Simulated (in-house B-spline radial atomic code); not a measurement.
# No⁸²⁺: binding energies from hole states

Wanted: ΔSCF binding energies of No⁸²⁺.

The numbers are computed with in-house B-spline radial atomic code version 1 (Dirac-Hartree-Fock, average of configuration, Fermi nucleus, basis-set limit), except any that are marked as measured or tabulated.

## (1) Starting point

| Property | Result |
| --- | --- |
| element | nobelium (Z = 102) |
| charge | +82 |
| electrons | 20 |
| configuration | [Ar] 3d2 |
| Hamiltonian | Dirac-Coulomb |
| nucleus | Fermi, rms radius 5.899 fm |

Outer shells as boxes (Hund's rule):

[Ar] 3d2
```
[Ar] core
3d [↑ ][↑ ][  ][  ][  ]
```

The boxes draw the filling by Hund's rule, which heavy ions in jj coupling don't follow; these runs average over all states of the configuration.

Settings, as recorded:

```ini
Z = 102
electrons = 20.0
configuration = [Ar] 3d2
hamiltonian = dirac
method = hf
spin_polarised = False
nucleus = fermi
rms_radius = 5.8989240695087215
mass_number = 259
atomic_mass = 259.100998364
speed_of_light = 137.035999084
```

From the earlier run of the reference: total energy -28249.565133 hartree. Levels, eight at most:

| orbital | occupation | energy (eV) | <r> (bohr) |
| --- | --- | --- | --- |
| 2s1/2 | 2 | -36672.1 | 0.04751 |
| 2p1/2 | 2 | -35767.5 | 0.03783 |
| 2p3/2 | 4 | -29188.1 | 0.04922 |
| 3s1/2 | 2 | -14181.4 | 0.1198 |
| 3p1/2 | 2 | -13806.3 | 0.1113 |
| 3p3/2 | 4 | -12064.6 | 0.1290 |
| 3d3/2 | 0.8 | -11642.4 | 0.1095 |
| 3d5/2 | 1.2 | -11298.8 | 0.1145 |

## (2) The 1s hole

The settings differ from step 1 so:

```diff
@@ -1,4 +1,4 @@
 Z = 102
-electrons = 20.0
-configuration = [Ar] 3d2
+electrons = 19.0
+configuration = 1s1 2s2 2p6 3s2 3p6 3d2
 hamiltonian = dirac
```

Results of the run (chosen fields of its result record, rounded):

```text
status: converged
scf [iteration, energy, orbital gradient]:
  - [1, -22364.0994167, 21.8]
  - [2, -22451.5172537, 0.934]
  - [3, -22451.6622274, 0.446]
  - [4, -22451.6951465, 0.213]
  - [5, -22451.704804, 0.00935]
  - [6, -22451.7048251, 2.12e-05]
  - [7, -22451.7048251, 3.69e-07]
energy [hartree]: {"total": -22451.7048251, "kinetic": 30507.3558968, "nuclear": -54927.9786042, "coulomb": 2161.72391923, "exact_exchange": -192.806036912}
breit [hartree]: {"gaunt": 23.49767, "retardation": -2.825553, "frequency_dependence": -0.8290571}
qed [hartree]: {"self_energy": 33.87265, "uehling": -9.811163, "wichmann_kroll": 0.5794997}
recoil [hartree]: 0.03400283
total_with_corrections [hartree]: -22407.1867715
orbitals [hartree, bohr; first row names the columns]:
  - ["name", "occ", "eps", "<r>"]
  - ["1s1/2", 1.0, -5879.6472, 0.011597]
  - ["2s1/2", 2.0, -1372.8515, 0.0471]
  - ["2p1/2", 2.0, -1346.6968, 0.037307]
  - ["2p3/2", 4.0, -1095.9394, 0.048721]
  - ["3s1/2", 2.0, -532.30801, 0.11865]
  - ["3p1/2", 2.0, -520.12827, 0.10981]
  - ["3p3/2", 4.0, -453.67366, 0.12756]
  - ["3d3/2", 0.8, -438.28533, 0.10809]
  - ["3d5/2", 1.2, -425.0753, 0.11321]
sum_r [bohr^k]: {"-1": 538.7261, "1": 1.564802, "2": 0.1857961}
energy_minus_base [hartree]: 5797.86031
energy_minus_base_with_corrections [hartree]: 5758.66564
```

Run time: 0.22 s. Hardware: 1 thread, shared host.

energy_minus_base is the energy less that of the reference run.

## (3) The 2s hole

The settings differ from step 2 so:

```diff
@@ -2,3 +2,3 @@
 electrons = 19.0
-configuration = 1s1 2s2 2p6 3s2 3p6 3d2
+configuration = 1s2 2s1 2p6 3s2 3p6 3d2
 hamiltonian = dirac
```

From the record:

```text
status: converged
scf [iteration, energy, orbital gradient]:
  - [1, -26832.2019376, 19.9]
  - [2, -26902.2247356, 0.938]
  - [3, -26902.3232809, 0.449]
  - [4, -26902.3458034, 0.215]
  - [5, -26902.3524693, 0.0093]
  - [6, -26902.352482, 1.39e-05]
  - [7, -26902.352482, 1.62e-07]
energy [hartree]: {"total": -26902.352482, "kinetic": 36826.0085803, "nuclear": -65830.3928663, "coulomb": 2351.48920843, "exact_exchange": -249.457404476}
breit [hartree]: {"gaunt": 48.10057, "retardation": -4.494965, "frequency_dependence": -1.621324}
qed [hartree]: {"self_energy": 49.8041, "uehling": -14.81662, "wichmann_kroll": 0.8800182}
recoil [hartree]: 0.03544175
total_with_corrections [hartree]: -26824.4652619
orbitals [hartree, bohr; first row names the columns]:
  - ["name", "occ", "eps", "<r>"]
  - ["1s1/2", 2.0, -5824.7473, 0.011617]
  - ["2s1/2", 1.0, -1366.0113, 0.047461]
  - ["2p1/2", 2.0, -1332.8735, 0.037662]
  - ["2p3/2", 4.0, -1088.6978, 0.049]
  - ["3s1/2", 2.0, -530.20757, 0.11902]
  - ["3p1/2", 2.0, -517.47016, 0.1104]
  - ["3p3/2", 4.0, -452.26491, 0.12797]
  - ["3d3/2", 0.8, -437.77119, 0.10832]
  - ["3d5/2", 1.2, -424.70368, 0.11339]
sum_r [bohr^k]: {"-1": 645.7199, "1": 1.535448, "2": 0.1846224}
energy_minus_base [hartree]: 1347.21265
energy_minus_base_with_corrections [hartree]: 1341.38715
```

Run time: 0.22 s. Hardware: 1 thread, shared host.

## (4) The 2p1/2 hole

In configurations, a minus sign after the shell means j = l − 1/2 and a plus sign j = l + 1/2; the count of electrons follows.

The settings differ from step 3 so:

```diff
@@ -2,3 +2,3 @@
 electrons = 19.0
-configuration = 1s2 2s1 2p6 3s2 3p6 3d2
+configuration = 1s2 2s2 2p-1 2p+4 3s2 3p6 3d2
 hamiltonian = dirac
```

From the record:

```text
status: converged
scf [iteration, energy, orbital gradient]:
  - [1, -26864.0766203, 20.4]
  - [2, -26935.6393287, 1.01]
  - [3, -26935.7323253, 0.487]
  - [4, -26935.7536479, 0.234]
  - [5, -26935.7599874, 0.00926]
  - [6, -26935.7599985, 1.61e-05]
  - [7, -26935.7599985, 1.79e-07]
energy [hartree]: {"total": -26935.7599985, "kinetic": 36877.8985654, "nuclear": -65881.8884007, "coulomb": 2318.73833824, "exact_exchange": -250.508501425}
breit [hartree]: {"gaunt": 45.87379, "retardation": -4.356345, "frequency_dependence": -1.629945}
qed [hartree]: {"self_energy": 52.75692, "uehling": -15.69094, "wichmann_kroll": 0.9246287}
recoil [hartree]: 0.03881321
total_with_corrections [hartree]: -26857.8430662
orbitals [hartree, bohr; first row names the columns]:
  - ["name", "occ", "eps", "<r>"]
  - ["1s1/2", 2.0, -5831.7493, 0.011607]
  - ["2s1/2", 2.0, -1366.12, 0.047319]
  - ["2p1/2", 1.0, -1337.6403, 0.037758]
  - ["2p3/2", 4.0, -1091.6065, 0.048918]
  - ["3s1/2", 2.0, -530.91669, 0.11896]
  - ["3p1/2", 2.0, -517.44445, 0.11027]
  - ["3p3/2", 4.0, -452.71148, 0.12785]
  - ["3d3/2", 0.8, -437.77279, 0.10831]
  - ["3d5/2", 1.2, -424.94891, 0.11329]
sum_r [bohr^k]: {"-1": 646.2475, "1": 1.543721, "2": 0.1852096}
energy_minus_base [hartree]: 1313.80513
energy_minus_base_with_corrections [hartree]: 1308.00935
```

Run time: 0.24 s. Hardware: 1 thread, shared host.

## (5) The 2p3/2 hole

The settings differ from step 4 so:

```diff
@@ -2,3 +2,3 @@
 electrons = 19.0
-configuration = 1s2 2s2 2p-1 2p+4 3s2 3p6 3d2
+configuration = 1s2 2s2 2p-2 2p+3 3s2 3p6 3d2
 hamiltonian = dirac
```

From the record:

```text
status: converged
scf [iteration, energy, orbital gradient]:
  - [1, -27110.1769554, 20.1]
  - [2, -27177.232372, 0.844]
  - [3, -27177.3219377, 0.405]
  - [4, -27177.3424488, 0.194]
  - [5, -27177.3485342, 0.0083]
  - [6, -27177.3485453, 1.26e-05]
  - [7, -27177.3485453, 1.49e-07]
energy [hartree]: {"total": -27177.3485453, "kinetic": 37873.5902492, "nuclear": -67155.4782452, "coulomb": 2361.02916077, "exact_exchange": -256.489710132}
breit [hartree]: {"gaunt": 48.35137, "retardation": -4.334005, "frequency_dependence": -1.236363}
qed [hartree]: {"self_energy": 52.94145, "uehling": -15.90862, "wichmann_kroll": 0.9400556}
recoil [hartree]: 0.03718049
total_with_corrections [hartree]: -27096.5574742
orbitals [hartree, bohr; first row names the columns]:
  - ["name", "occ", "eps", "<r>"]
  - ["1s1/2", 2.0, -5822.8773, 0.011613]
  - ["2s1/2", 2.0, -1363.7218, 0.047374]
  - ["2p1/2", 2.0, -1333.3732, 0.037681]
  - ["2p3/2", 3.0, -1089.7365, 0.049159]
  - ["3s1/2", 2.0, -530.43597, 0.11907]
  - ["3p1/2", 2.0, -517.40741, 0.11042]
  - ["3p3/2", 4.0, -452.07375, 0.12788]
  - ["3d3/2", 0.8, -437.79803, 0.10831]
  - ["3d5/2", 1.2, -424.52902, 0.11345]
sum_r [bohr^k]: {"-1": 658.7372, "1": 1.534076, "2": 0.1844957}
energy_minus_base [hartree]: 1072.21659
energy_minus_base_with_corrections [hartree]: 1069.29494
```

It took 0.28 s on 1 thread, shared host.

Radial density 4πr²n(r) and radial functions P(r) = rR(r):

| r (bohr) | 4πr²n | 2p3/2 | 3d5/2 |
| --- | --- | --- | --- |
| 0.000862 | 34.19 | 0.0237 | 0.0001 |
| 0.00120 | 50.08 | 0.0431 | 0.0002 |
| 0.00166 | 70.72 | 0.0769 | 0.0004 |
| 0.00231 | 96.64 | 0.1375 | 0.0011 |
| 0.00322 | 125.4 | 0.2433 | 0.0029 |
| 0.00447 | 151.1 | 0.4202 | 0.0072 |
| 0.00621 | 166.2 | 0.7094 | 0.0178 |
| 0.00863 | 163.9 | 1.1589 | 0.0427 |
| 0.0120 | 147.5 | 1.8091 | 0.0998 |
| 0.0167 | 136.3 | 2.6513 | 0.2241 |
| 0.0232 | 149.8 | 3.5503 | 0.4731 |
| 0.0322 | 169.3 | 4.2095 | 0.9220 |
| 0.0447 | 145.9 | 4.2268 | 1.6159 |
| 0.0621 | 94.04 | 3.3737 | 2.4504 |
| 0.0864 | 91.20 | 1.9592 | 3.0431 |
| 0.120 | 96.87 | 0.7440 | 2.8670 |
| 0.167 | 44.43 | 0.1593 | 1.8442 |
| 0.232 | 6.144 | 0.0177 | 0.7031 |
| 0.322 | 0.1793 | 0.0012 | 0.1300 |
| 0.448 | 0.0006138 | 0.0000 | 0.0086 |

On the record's full grid the radial density has clear maxima near r = 0.0073, 0.032, 0.10 bohr.

## (6) The 3s hole

The settings differ from step 5 so:

```diff
@@ -2,3 +2,3 @@
 electrons = 19.0
-configuration = 1s2 2s2 2p-2 2p+3 3s2 3p6 3d2
+configuration = 1s2 2s2 2p6 3s1 3p6 3d2
 hamiltonian = dirac
```

From the record:

```text
status: converged
scf [iteration, energy, orbital gradient]:
  - [1, -27661.0195837, 22.7]
  - [2, -27728.3215377, 0.76]
  - [3, -27728.4356403, 0.361]
  - [4, -27728.4614959, 0.172]
  - [5, -27728.4690571, 0.00843]
  - [6, -27728.4690744, 1.3e-05]
  - [7, -27728.4690744, 1.58e-07]
energy [hartree]: {"total": -27728.4690744, "kinetic": 38223.2577578, "nuclear": -68158.3841615, "coulomb": 2475.74280612, "exact_exchange": -269.085476818}
breit [hartree]: {"gaunt": 50.82473, "retardation": -4.721111, "frequency_dependence": -1.58899}
qed [hartree]: {"self_energy": 52.38423, "uehling": -15.60365, "wichmann_kroll": 0.9237556}
recoil [hartree]: 0.03664723
total_with_corrections [hartree]: -27646.2134667
orbitals [hartree, bohr; first row names the columns]:
  - ["name", "occ", "eps", "<r>"]
  - ["1s1/2", 2.0, -5810.7785, 0.011616]
  - ["2s1/2", 2.0, -1356.6923, 0.047512]
  - ["2p1/2", 2.0, -1324.1559, 0.037797]
  - ["2p3/2", 4.0, -1081.8939, 0.049167]
  - ["3s1/2", 1.0, -528.56233, 0.11943]
  - ["3p1/2", 2.0, -514.24954, 0.11091]
  - ["3p3/2", 4.0, -449.71914, 0.12856]
  - ["3d3/2", 0.8, -435.18811, 0.10896]
  - ["3d5/2", 1.2, -422.41183, 0.11401]
sum_r [bohr^k]: {"-1": 668.5621, "1": 1.470002, "2": 0.1725012}
energy_minus_base [hartree]: 521.096058
energy_minus_base_with_corrections [hartree]: 519.63895
```

Wall time 0.22 s (1 thread, shared host).

## (7) The 3p1/2 hole

The settings differ from step 6 so:

```diff
@@ -2,3 +2,3 @@
 electrons = 19.0
-configuration = 1s2 2s2 2p6 3s1 3p6 3d2
+configuration = 1s2 2s2 2p6 3s2 3p-1 3p+4 3d2
 hamiltonian = dirac
```

From the record:

```text
status: converged
scf [iteration, energy, orbital gradient]:
  - [1, -27674.0991443, 20.6]
  - [2, -27742.1315019, 0.825]
  - [3, -27742.243916, 0.395]
  - [4, -27742.2694307, 0.189]
  - [5, -27742.276907, 0.00836]
  - [6, -27742.2769238, 1.52e-05]
  - [7, -27742.2769238, 8.63e-08]
energy [hartree]: {"total": -27742.2769238, "kinetic": 38244.0994727, "nuclear": -68180.5652468, "coulomb": 2464.65200471, "exact_exchange": -270.463154356}
breit [hartree]: {"gaunt": 50.30076, "retardation": -4.683245, "frequency_dependence": -1.608772}
qed [hartree]: {"self_energy": 53.11428, "uehling": -15.82456, "wichmann_kroll": 0.9347315}
recoil [hartree]: 0.03775879
total_with_corrections [hartree]: -27660.0059672
orbitals [hartree, bohr; first row names the columns]:
  - ["name", "occ", "eps", "<r>"]
  - ["1s1/2", 2.0, -5812.3611, 0.011615]
  - ["2s1/2", 2.0, -1357.7394, 0.047464]
  - ["2p1/2", 2.0, -1324.4563, 0.037828]
  - ["2p3/2", 4.0, -1082.646, 0.049154]
  - ["3s1/2", 2.0, -528.03619, 0.11947]
  - ["3p1/2", 1.0, -515.35868, 0.11082]
  - ["3p3/2", 4.0, -450.38505, 0.12846]
  - ["3d3/2", 0.8, -435.0607, 0.1089]
  - ["3d5/2", 1.2, -422.80868, 0.11395]
sum_r [bohr^k]: {"-1": 668.7854, "1": 1.477899, "2": 0.1743315}
energy_minus_base [hartree]: 507.288209
energy_minus_base_with_corrections [hartree]: 505.846449
```

Run time: 0.22 s. Hardware: 1 thread, shared host.

## (8) The 3p3/2 hole

The settings differ from step 7 so:

```diff
@@ -2,3 +2,3 @@
 electrons = 19.0
-configuration = 1s2 2s2 2p6 3s2 3p-1 3p+4 3d2
+configuration = 1s2 2s2 2p6 3s2 3p-2 3p+3 3d2
 hamiltonian = dirac
```

From the record:

```text
status: converged
scf [iteration, energy, orbital gradient]:
  - [1, -27738.6861778, 22.3]
  - [2, -27806.1058356, 0.708]
  - [3, -27806.2204471, 0.336]
  - [4, -27806.2464278, 0.16]
  - [5, -27806.2540263, 0.00823]
  - [6, -27806.2540438, 1.1e-05]
  - [7, -27806.2540438, 1.34e-07]
energy [hartree]: {"total": -27806.2540438, "kinetic": 38507.5326774, "nuclear": -68526.1064914, "coulomb": 2484.57066676, "exact_exchange": -272.250896541}
breit [hartree]: {"gaunt": 50.87776, "retardation": -4.678356, "frequency_dependence": -1.485027}
qed [hartree]: {"self_energy": 53.16919, "uehling": -15.89035, "wichmann_kroll": 0.939299}
recoil [hartree]: 0.03718321
total_with_corrections [hartree]: -27723.2843512
orbitals [hartree, bohr; first row names the columns]:
  - ["name", "occ", "eps", "<r>"]
  - ["1s1/2", 2.0, -5809.941, 0.011616]
  - ["2s1/2", 2.0, -1356.5408, 0.047483]
  - ["2p1/2", 2.0, -1323.7387, 0.037798]
  - ["2p3/2", 4.0, -1081.3109, 0.049213]
  - ["3s1/2", 2.0, -527.51093, 0.11951]
  - ["3p1/2", 2.0, -514.38731, 0.11095]
  - ["3p3/2", 3.0, -450.02241, 0.12851]
  - ["3d3/2", 0.8, -434.97547, 0.10901]
  - ["3d5/2", 1.2, -422.00466, 0.11404]
sum_r [bohr^k]: {"-1": 672.1742, "1": 1.461162, "2": 0.1698272}
energy_minus_base [hartree]: 443.311089
energy_minus_base_with_corrections [hartree]: 442.568065
```

Wall time 0.25 s (1 thread, shared host).

## (9) The 3d hole

The settings differ from step 8 so:

```diff
@@ -2,3 +2,3 @@
 electrons = 19.0
-configuration = 1s2 2s2 2p6 3s2 3p-2 3p+3 3d2
+configuration = 1s2 2s2 2p6 3s2 3p6 3d1
 hamiltonian = dirac
```

From the record:

```text
status: converged
scf [iteration, energy, orbital gradient]:
  - [1, -27763.5867251, 19.5]
  - [2, -27829.2515191, 0.536]
  - [3, -27829.3372439, 0.258]
  - [4, -27829.3569171, 0.124]
  - [5, -27829.3627712, 0.00468]
  - [6, -27829.3627813, 1.39e-05]
  - [7, -27829.3627813, 2.03e-07]
energy [hartree]: {"total": -27829.3627813, "kinetic": 38550.0197686, "nuclear": -68582.1775001, "coulomb": 2481.81006366, "exact_exchange": -279.015113463}
breit [hartree]: {"gaunt": 51.2504, "retardation": -4.737665, "frequency_dependence": -1.571352}
qed [hartree]: {"self_energy": 53.30304, "uehling": -15.89128, "wichmann_kroll": 0.9395077}
recoil [hartree]: 0.03741273
total_with_corrections [hartree]: -27746.0327254
orbitals [hartree, bohr; first row names the columns]:
  - ["name", "occ", "eps", "<r>"]
  - ["1s1/2", 2.0, -5809.7126, 0.011617]
  - ["2s1/2", 2.0, -1357.2874, 0.047485]
  - ["2p1/2", 2.0, -1324.1866, 0.037806]
  - ["2p3/2", 4.0, -1082.1643, 0.049171]
  - ["3s1/2", 2.0, -528.40482, 0.11945]
  - ["3p1/2", 2.0, -514.80295, 0.1109]
  - ["3p3/2", 4.0, -450.28512, 0.12848]
  - ["3d3/2", 0.4, -435.64577, 0.1089]
  - ["3d5/2", 0.6, -422.87218, 0.11393]
sum_r [bohr^k]: {"-1": 672.7239, "1": 1.477056, "2": 0.1743421}
energy_minus_base [hartree]: 420.202351
energy_minus_base_with_corrections [hartree]: 419.819691
```

Run time: 0.22 s. Hardware: 1 thread, shared host.

## (10) Results

| hole | ΔSCF (eV) | with Breit, QED, recoil (eV) | −ε of the parent (eV) | −ε less ΔSCF (eV) |
| --- | --- | --- | --- | --- |
| 1s | 157767.8 | 156701.3 | 157817.6 | 49.82 |
| 2s | 36659.5 | 36501.0 | 36672.1 | 12.53 |
| 2p1/2 | 35750.5 | 35592.7 | 35767.5 | 17.01 |
| 2p3/2 | 29176.5 | 29097.0 | 29188.1 | 11.56 |
| 3s | 14179.7 | 14140.1 | 14181.4 | 1.70 |
| 3p1/2 | 13804.0 | 13764.8 | 13806.3 | 2.26 |
| 3p3/2 | 12063.1 | 12042.9 | 12064.6 | 1.47 |
| 3d | 11434.3 | 11423.9 | - | - |

**Reading.** Koopmans' values overshoot, as they freeze the orbitals; relaxation lowers the cost by 49.8 eV for 1s and 1.47 eV for 3p3/2. The difference of the 1s and 2p3/2 holes gives a Kα1 line at 127604.3 eV for this charge state (with Breit, QED and recoil). The spin-orbit splitting of the 2p hole is 6495.75 eV with those corrections. A dash stands where an open shell is averaged over j, so that no single parent level belongs to the hole. Values are for the free ion, measured from the vacuum level.
